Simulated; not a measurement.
# SmO3: one candidate of a structure search, part 3 of 4

Aim: relax a trial structure of SmO3 and see where it ends.

DFT PBE, scalar-relativistic, plane waves, PAW; 4f electrons in the core of a trivalent norm-conserving potential.

**4. Coarse relaxation, continued**

The end of the coarse run is made exact in the group found at a tolerance of 0.06 Å and reduced to its primitive cell.

input.yaml

```yaml
crystal:
  lattice:
    - [4.0708008515, 0.0, 0.0]
    - [-2.0354004257, 3.5254169511, 0.0]
    - [0.0, 0.0, 4.5002087461]
  atoms:
    - { symbol: Sm, position: [0.3333333333, 0.6666666667, 0.5] }
    - { symbol: O, position: [0.3333333333, 0.6666666667, 0.0] }
    - { symbol: O, position: [0.6666666667, 0.3333333333, 0.6643775146] }
    - { symbol: O, position: [0.6666666667, 0.3333333333, 0.3356224854] }
basis:
  ecutwfc: 690
kpoints:
  mp_grid: { grid: [6, 6, 4] }
hamiltonian:
  xc: pbe
  pseudopotentials:
    kind: paw
    paw: { Sm: "pseudopotentials/pbe/nc/lanthanide_3plus/Sm.nc.paw" }
scf:
  occupations: { method: gaussian, width: 0.1 }
  lower_state_search: "off"
output:
  forces: true
  stress: true
  eigenvalues: true
relax:
  adjacent_minimum: "off"
  f_tol: 0.04
  max_steps: 70
  cell: { stress_tol: 0.4 }
```

The run is started by

```sh
dft run input.yaml --threads 1 --pin off --max-ram 2560MiB --backend cpu --events-out ev --progress --plain --runs-dir out
```

What it wrote:

```text
Warning: RAYON_NUM_THREADS=1 ignored (pool sized by the plan → 1); use --threads N
Sm: read from a norm-conserving record beside PAW files; such a site has no one-centre terms, and under a hybrid no exact exchange with its core (scaled_semilocal), whatever hamiltonian.pseudopotentials.frozen_core_exchange says
Engine: dft, x86_64-unknown-linux-gnu
Pseudopotentials: kind: paw
Pseudopotential: Sm, nc, valence charge 11, recommended cutoff 680.284656 eV (normal), <dir>
Pseudopotential: O, paw, valence charge 6, recommended cutoff 420 eV (normal), O.paw
Functional definition: PBE
  parameter kappa = 0.804
  parameter beta = 0.06672455060314922
  exchange = pbe_x(kappa = kappa, mu = beta*pi^2/3)
  correlation = pbe_c(beta = beta)
Crystal: 4 atoms, lattice volume = 64.584 Å³
Basis set: ecut = 690 eV, 2617 PW (Γ), exchange–correlation on 72×72×80 points (8 copies of the dense FFT grid, shifted against one another)
Bands: 19, of which v1, the nominal top of the filled ones, is band 15 counted from 1 (14 counted from 0)
Symmetry: 12 space group operations
Space group: P-6m2 (ITA 187), of the structure as read, at distance tolerance 4.0e-5 Å
k-points: 21 of 144 (time reversal used)
Non-local potential: Sm, projectors of the file, l = 0: 2, l = 1: 2, l = 2: 2, l = 3: 1
Non-local potential: O, projectors of the file, l = 0: 2, l = 1: 2, l = 2: 1
PAW form: soft (Blöchl's): semilocal exchange-correlation on the pseudo side does not see the compensation charge
PAW one-centre angular grid: O, 110 points (default); XC on 64 Gauss nodes
Initial density: superposition of atomic densities (chi_scale 0.1, normalization cell, long waves kept (reshape's long-wave potential 0.01 eV rms))
Initial wavefunctions: pseudopotential atomic-orbital guess
Functional: x = pbe(κ = 0.804, μ = 0.2195149727645171), c = pbe(β = 0.06672455060314922)
SCF iter   1: F=—  HF=-2793.088096 eV  |F-HF|=—  |Δ(HF+E_count)|=         —  Δρ=1.02e-1  dr2=8.69e0  ethr=3.10e-3  ⟨swp⟩=6.0  Hψ=2039  notcnv=0
preconditioner: auto → LDOS  [metal: Δε(μ)=0.038 eV  Ē_g=14.243 eV  σ=0.100 eV  W_gap=0.21  n_scr=20 (ndim 8)  ℏωp=24.0 eV  f_vac=0.023  D(μ)=8.21/eV (n_scr^D=120)  β→1.0]
SCF iter   2: F=—  HF=-2791.344277 eV  |F-HF|=—  |Δ(HF+E_count)|=    1.74e0  Δρ=4.35e-2  dr2=1.36e0  ethr=3.10e-3  ⟨swp⟩=3.0  Hψ=1182  notcnv=0
SCF iter   3: F=—  HF=-2791.265696 eV  |F-HF|=—  |Δ(HF+E_count)|=   7.86e-2  Δρ=3.11e-2  dr2=8.69e-1  ethr=3.10e-3  ⟨swp⟩=2.0  Hψ=821  notcnv=0
SCF iter   4: F=—  HF=-2791.193554 eV  |F-HF|=—  |Δ(HF+E_count)|=   7.21e-2  Δρ=1.98e-2  dr2=2.85e-1  ethr=3.00e-3  ⟨swp⟩=2.0  Hψ=490  notcnv=0
SCF iter   5: F=—  HF=-2791.163913 eV  |F-HF|=—  |Δ(HF+E_count)|=   2.96e-2  Δρ=1.62e-2  dr2=1.17e-1  ethr=9.83e-4  ⟨swp⟩=2.0  Hψ=764  notcnv=0
SCF iter   6: F=—  HF=-2791.153754 eV  |F-HF|=—  |Δ(HF+E_count)|=   1.02e-2  Δρ=6.95e-3  dr2=1.43e-2  ethr=4.02e-4  ⟨swp⟩=1.6  Hψ=420  notcnv=0
SCF iter   7: F=—  HF=-2791.150723 eV  |F-HF|=—  |Δ(HF+E_count)|=   3.03e-3  Δρ=3.55e-3  dr2=3.88e-3  ethr=4.94e-5  ⟨swp⟩=2.5  Hψ=684  notcnv=0
SCF iter   8: F=—  HF=-2791.150621 eV  |F-HF|=—  |Δ(HF+E_count)|=   1.02e-4  Δρ=1.48e-3  dr2=5.55e-4  ethr=1.34e-5  ⟨swp⟩=1.6  Hψ=435  notcnv=0
SCF iter   9: F=—  HF=-2791.150563 eV  |F-HF|=—  |Δ(HF+E_count)|=   5.87e-5  Δρ=8.75e-5  dr2=4.05e-6  ethr=1.92e-6  ⟨swp⟩=1.9  Hψ=457  notcnv=0
SCF iter  10: F=—  HF=-2791.150585 eV  |F-HF|=—  |Δ(HF+E_count)|=   2.25e-5  Δρ=2.36e-5  dr2=1.63e-7  ethr=1.40e-8  ⟨swp⟩=2.6  Hψ=694  notcnv=0
SCF iter  11: F=-2791.150585 eV  HF=-2791.150585 eV  |F-HF|=3.29e-9  |Δ(HF+E_count)|=   9.23e-8  Δρ=4.50e-6  dr2=7.06e-9  ethr=3.45e-10  ⟨swp⟩=6.2  Hψ=1969  notcnv=0
SCF 1 converged in 11 iterations: F = -2791.150585 eV  dr2 = 7.06e-9
relax step   1: F+E_penalty+E_count = -2791.15058526 eV  Δ(F+E_penalty+E_count) = +0.000e0 eV  max|allowed force component| = 5.248e-2 eV/Å  Δτ_max = 0.0000 Å  P = -0.059 GPa  Ω = 64.584 Å³  (11 SCF iters, dr2 threshold 1.00e-7 eV, accepted)
Crystal: 4 atoms, lattice volume = 64.688 Å³
Basis set: ecut = 690 eV, 2593 PW (Γ), exchange–correlation on 72×72×80 points (8 copies of the dense FFT grid, shifted against one another)
Initial density: handed on by an earlier stage of this run
Initial wavefunctions: those handed on with the density
iter 1 solved again at ethr=3.25e-5 eV; its pass at ethr=3.10e-3 eV (dr2=9.42e-3 eV) is discarded
SCF iter   1: F=—  HF=-2791.156488 eV  |F-HF|=—  |Δ(HF+E_count)|=         —  Δρ=4.14e-3  dr2=9.78e-3  ethr=3.25e-5  ⟨swp⟩=2.0  Hψ=2663  notcnv=0
preconditioner: auto → LDOS  [metal: Δε(μ)=0.009 eV  Ē_g=14.219 eV  σ=0.100 eV  W_gap=0.05  n_scr=20 (ndim 8)  ℏωp=24.0 eV  f_vac=0.148  D(μ)=7.29/eV (n_scr^D=84)  β→1.0]
SCF iter   2: F=—  HF=-2791.155996 eV  |F-HF|=—  |Δ(HF+E_count)|=   4.92e-4  Δρ=3.61e-3  dr2=8.52e-3  ethr=3.25e-5  ⟨swp⟩=2.0  Hψ=537  notcnv=0
SCF iter   3: F=—  HF=-2791.155662 eV  |F-HF|=—  |Δ(HF+E_count)|=   3.34e-4  Δρ=2.27e-3  dr2=3.99e-3  ethr=2.94e-5  ⟨swp⟩=1.0  Hψ=400  notcnv=0
SCF iter   4: F=—  HF=-2791.155421 eV  |F-HF|=—  |Δ(HF+E_count)|=   2.41e-4  Δρ=2.50e-3  dr2=3.53e-3  ethr=1.37e-5  ⟨swp⟩=1.5  Hψ=411  notcnv=0
SCF iter   5: F=—  HF=-2791.155056 eV  |F-HF|=—  |Δ(HF+E_count)|=   3.65e-4  Δρ=6.61e-4  dr2=3.30e-4  ethr=1.22e-5  ⟨swp⟩=1.6  Hψ=412  notcnv=0
SCF iter   6: F=—  HF=-2791.155046 eV  |F-HF|=—  |Δ(HF+E_count)|=   1.06e-5  Δρ=1.10e-4  dr2=6.83e-6  ethr=1.14e-6  ⟨swp⟩=2.0  Hψ=501  notcnv=0
SCF iter   7: F=-2791.155046 eV  HF=-2791.155046 eV  |F-HF|=1.26e-8  |Δ(HF+E_count)|=   8.31e-7  Δρ=1.67e-5  dr2=1.15e-7  ethr=1.38e-9  ⟨swp⟩=5.0  Hψ=2152  notcnv=0
SCF 2 converged in 7 iterations: F = -2791.155046 eV  dr2 = 1.15e-7
relax step   2: F+E_penalty+E_count = -2791.15504646 eV  Δ(F+E_penalty+E_count) = -4.461e-3 eV  max|allowed force component| = 3.226e-2 eV/Å  Δτ_max = 0.0057 Å  P = -0.077 GPa  Ω = 64.688 Å³  energy of the carried Pulay correction = -4.502e-6 eV  (7 SCF iters, dr2 threshold 4.00e-7 eV, accepted)
Crystal: 4 atoms, lattice volume = 64.717 Å³
Basis set: ecut = 690 eV, 2641 PW (Γ), exchange–correlation on 72×72×80 points (8 copies of the dense FFT grid, shifted against one another)
iter 1 solved again at ethr=5.70e-6 eV; its pass at ethr=3.10e-3 eV (dr2=1.65e-3 eV) is discarded
SCF iter   1: F=—  HF=-2791.155674 eV  |F-HF|=—  |Δ(HF+E_count)|=         —  Δρ=1.54e-3  dr2=1.52e-3  ethr=5.70e-6  ⟨swp⟩=2.4  Hψ=2502  notcnv=0
preconditioner: auto → LDOS  [metal: Δε(μ)=0.012 eV  Ē_g=14.215 eV  σ=0.100 eV  W_gap=0.07  n_scr=20 (ndim 8)  ℏωp=24.0 eV  f_vac=0.149  D(μ)=7.29/eV (n_scr^D=84)  β→1.0]
SCF iter   2: F=—  HF=-2791.155579 eV  |F-HF|=—  |Δ(HF+E_count)|=   9.51e-5  Δρ=1.46e-3  dr2=1.37e-3  ethr=5.25e-6  ⟨swp⟩=2.6  Hψ=619  notcnv=0
SCF iter   3: F=—  HF=-2791.155527 eV  |F-HF|=—  |Δ(HF+E_count)|=   5.13e-5  Δρ=8.81e-4  dr2=6.36e-4  ethr=4.71e-6  ⟨swp⟩=1.1  Hψ=403  notcnv=0
SCF iter   4: F=—  HF=-2791.155480 eV  |F-HF|=—  |Δ(HF+E_count)|=   4.75e-5  Δρ=9.60e-4  dr2=5.18e-4  ethr=2.19e-6  ⟨swp⟩=1.5  Hψ=413  notcnv=0
SCF iter   5: F=—  HF=-2791.155426 eV  |F-HF|=—  |Δ(HF+E_count)|=   5.34e-5  Δρ=2.19e-4  dr2=3.40e-5  ethr=1.79e-6  ⟨swp⟩=1.5  Hψ=410  notcnv=0
SCF iter   6: F=—  HF=-2791.155444 eV  |F-HF|=—  |Δ(HF+E_count)|=   1.76e-5  Δρ=4.06e-5  dr2=8.44e-7  ethr=1.17e-7  ⟨swp⟩=2.0  Hψ=543  notcnv=0
SCF iter   7: F=-2791.155444 eV  HF=-2791.155444 eV  |F-HF|=2.76e-9  |Δ(HF+E_count)|=   1.58e-7  Δρ=7.10e-6  dr2=2.59e-8  ethr=1.38e-9  ⟨swp⟩=6.0  Hψ=1939  notcnv=0
SCF 3 converged in 7 iterations: F = -2791.155444 eV  dr2 = 2.59e-8
relax step   3: F+E_penalty+E_count = -2791.15544413 eV  Δ(F+E_penalty+E_count) = -3.977e-4 eV  max|allowed force component| = 3.559e-2 eV/Å  Δτ_max = 0.0016 Å  P = -0.023 GPa  Ω = 64.717 Å³  energy of the carried Pulay correction = -5.763e-6 eV  (7 SCF iters, dr2 threshold 4.00e-7 eV, accepted)
Initial wavefunctions: pseudopotential atomic-orbital guess (no wavefunctions were taken with the density)
iter 1 solved again at ethr=9.61e-9 eV; its pass at ethr=3.10e-3 eV (dr2=2.79e-6 eV) is discarded
SCF iter   1: F=—  HF=-2791.155317 eV  |F-HF|=—  |Δ(HF+E_count)|=         —  Δρ=4.93e-5  dr2=5.52e-8  ethr=9.61e-9  ⟨swp⟩=5.2  Hψ=3668  notcnv=0
preconditioner: auto → LDOS  [metal: Δε(μ)=0.008 eV  Ē_g=14.209 eV  σ=0.100 eV  W_gap=0.05  n_scr=20 (ndim 8)  ℏωp=24.0 eV  f_vac=0.149  D(μ)=7.30/eV (n_scr^D=84)  β→1.0]
SCF iter   2: F=—  HF=-2791.155438 eV  |F-HF|=—  |Δ(HF+E_count)|=   1.21e-4  Δρ=1.47e-5  dr2=4.30e-8  ethr=1.90e-10  ⟨swp⟩=3.0  Hψ=755  notcnv=0
SCF iter   3: F=—  HF=-2791.155438 eV  |F-HF|=—  |Δ(HF+E_count)|=   2.41e-7  Δρ=6.86e-6  dr2=1.07e-8  ethr=1.48e-10  ⟨swp⟩=1.5  Hψ=413  notcnv=0
SCF iter   4: F=-2791.155438 eV  HF=-2791.155438 eV  |F-HF|=8.05e-8  |Δ(HF+E_count)|=   1.62e-7  Δρ=2.75e-6  dr2=1.87e-9  ethr=8.83e-12  ⟨swp⟩=5.1  Hψ=1857  notcnv=0
SCF 4 converged in 4 iterations: F = -2791.155438 eV  dr2 = 1.87e-9
relax step   4: F+E_penalty+E_count = -2791.15543831 eV  Δ(F+E_penalty+E_count) = +5.819e-6 eV  max|allowed force component| = 3.554e-2 eV/Å  Δτ_max = 0.0000 Å  P = -0.023 GPa  Ω = 64.717 Å³  stress off target by 9.82e-2 GPa  SCF on the basis re-selected at this cell (its energy is not comparable with the rows above)  (4 SCF iters)
basis re-selected at this cell: Δ(F+E_penalty+E_count) = +5.819e-6 eV, ΔP = +0.000 GPa vs the last step (what re-selecting the basis moved, of the pressure what is left beyond the Pulay correction that the steps carried, after the strain that the cell walked since its last selection, with what the two solves' SCF thresholds leave and, on support functions, any second-order correction that the steps lacked; it is no measure of the basis error at this ecutwfc). This SCF's stress stands 9.82e-2 GPa from its target on what of the cell is left free (relax.cell.stress_tol is 4.00e-1 GPa) and its largest allowed force component is 3.55e-2 eV/Å (relax.f_tol is 4.00e-2 eV/Å): within both
SCF converged after 4 iterations
Free energy (F): -2791.155438 eV
Harris-Foulkes:  -2791.155438 eV  (|F-HF|=8.05e-8)
Internal energy: -2791.118950 eV  (E = F + TS)
E sigma→0 (E₀):  -2791.137194 eV
Entropy (-TS):   -0.036489 eV (-9.122 meV/atom)
Fermi energy:    5.677298 eV
--- Per-component energies (eV) ---
  E_band       = -173.891518
  E_kinetic    = 776.964329
  E_local      = -1837.425829  (includes V_loc(G=0)·N_el)
  E_nonlocal   = 178.821922
  E_hartree    = 639.528007
  E_xc         = -491.520114
  E_vxc        = -467.040747  (∫ρ·V_xc dr)
  E_paw        = -471.840089  (= ΣΔE_a)
  E_vpaw       = -104.268369  (= ΣTr[D̂ρ^β])
  E_aug_tail   = 0.000798  (compensation charges beyond the density's cutoff)
  E_ewald      = -1585.647974
  E_smearing   = -0.036489  (= −TS)
  E_closure    = -0.000000  (closes the sum)
  Σ components = -2791.155438   (vs F -2791.155438, Δ=0.00e0)
--- Forces (eV/Å), atoms counted from 1 ---
  atom   1  Sm     0.00000000     0.00000000    -0.00000000
  atom   2  O      0.00000000     0.00000000    -0.00000000
  atom   3  O      0.00000000    -0.00000000    -0.03554173
  atom   4  O     -0.00000000    -0.00000000     0.03554173
  max |Σ_I F_I| component: 1.16e-16 eV/Å
--- Stress (GPa, compression-positive) ---
        0.015124       0.000000      -0.000000
        0.000000       0.015124      -0.000000
       -0.000000      -0.000000      -0.098162
  P = ⅓ Tr σ = -0.0226 GPa (-0.226 kbar)
--- Band table (eV; the first three rows and the last of 21) ---
  k-point 0: bands = ["-33.9105", "-16.0291", "-13.4455", "-13.4455", "-13.3596", "-10.1391", "-8.6861", "0.0013", "0.3549", "0.3549", "4.6008", "4.6008", "5.2139", "5.2139", "5.5637", "8.6443", "10.8638", "11.7113", "11.7113"]
  k-point 1: bands = ["-33.9077", "-16.0119", "-13.8512", "-13.4404", "-13.4404", "-9.2232", "-8.7673", "0.2483", "0.3930", "0.3930", "4.0769", "4.0769", "4.1265", "5.4752", "5.4752", "8.8220", "10.1458", "12.2424", "12.2424"]
  k-point 2: bands = ["-33.9049", "-15.9938", "-14.2123", "-13.4353", "-13.4353", "-8.9000", "-8.3055", "0.4105", "0.4333", "0.4333", "2.9713", "3.7309", "3.7309", "5.5648", "5.5648", "9.0753", "9.3972", "12.4079", "12.4079"]
  k-point 20: bands = ["-33.8777", "-16.7834", "-14.0562", "-13.6443", "-12.4573", "-9.2056", "-8.2899", "0.5362", "0.6420", "1.3788", "2.7392", "2.7465", "4.4952", "4.8828", "6.0109", "8.5718", "9.7825", "11.9632", "12.7643"]
--- Relaxed structure (3 steps of the walk, 3 accepted, 1 SCFs on fresh bases) ---
  F+E_penalty+E_count = -2791.15543831 eV   max|allowed force component| = 3.554e-2 eV/Å   (the final SCF, on the basis selected at the relaxed cell)
  cell:  # Å, volume = 64.7172 Å³
    - [4.095907722631094, -2.904533692529571e-11, -3.2568275048061894e-35]
    - [-2.0479538612903925, 3.5471601393699164, 1.6284137523830933e-35]
    - [-3.6003735275734714e-35, 0.0, 4.454392537247444]
  atoms:
    - { symbol: Sm, position: [0.3333333333333333, 0.6666666666666666, 0.5] }
    - { symbol: O, position: [0.3333333333333333, 0.6666666666666666, 4.818452803662064e-20] }
    - { symbol: O, position: [0.6666666666666666, 0.3333333333333333, 0.6660031105941807] }
    - { symbol: O, position: [0.6666666666666666, 0.3333333333333333, 0.3339968894058194] }
```

Run time: 7.9 s. Hardware: 1 thread of AMD EPYC 9R45 (Zen 5), shared host; peak memory 0.36 GiB.

Step by step:

```
step  energy from step 1 (eV/cell)  largest force component (eV/Å)  pressure (GPa)  volume (Å³)
   1                        0.0000                          0.0525           -0.06        64.58
   2                       -0.0045                          0.0323           -0.08        64.69
   3                       -0.0049                          0.0356           -0.02        64.72
   4                       -0.0049                          0.0355           -0.02        64.72
```

Step 1 is the start. Step 4 repeats the geometry before it on a plane-wave basis chosen anew for that cell, so its energy need not be comparable with the rows above.

|  | before | after | change |
| --- | --- | --- | --- |
| a (Å) | 4.071 | 4.096 | +0.6 % |
| b (Å) | 4.071 | 4.096 | +0.6 % |
| c (Å) | 4.500 | 4.454 | -1.0 % |
| volume (Å³/atom) | 16.15 | 16.18 | +0.2 % |
| shortest distance (Å) | 1.479 | 1.479 | 0.0 % |
| space group (0.01 Å) | P-6m2 | P-6m2 | same |

The run keeps the 12 symmetry operations of the start, so it could not have lowered the symmetry.

(Continued in part 4 of 4.)
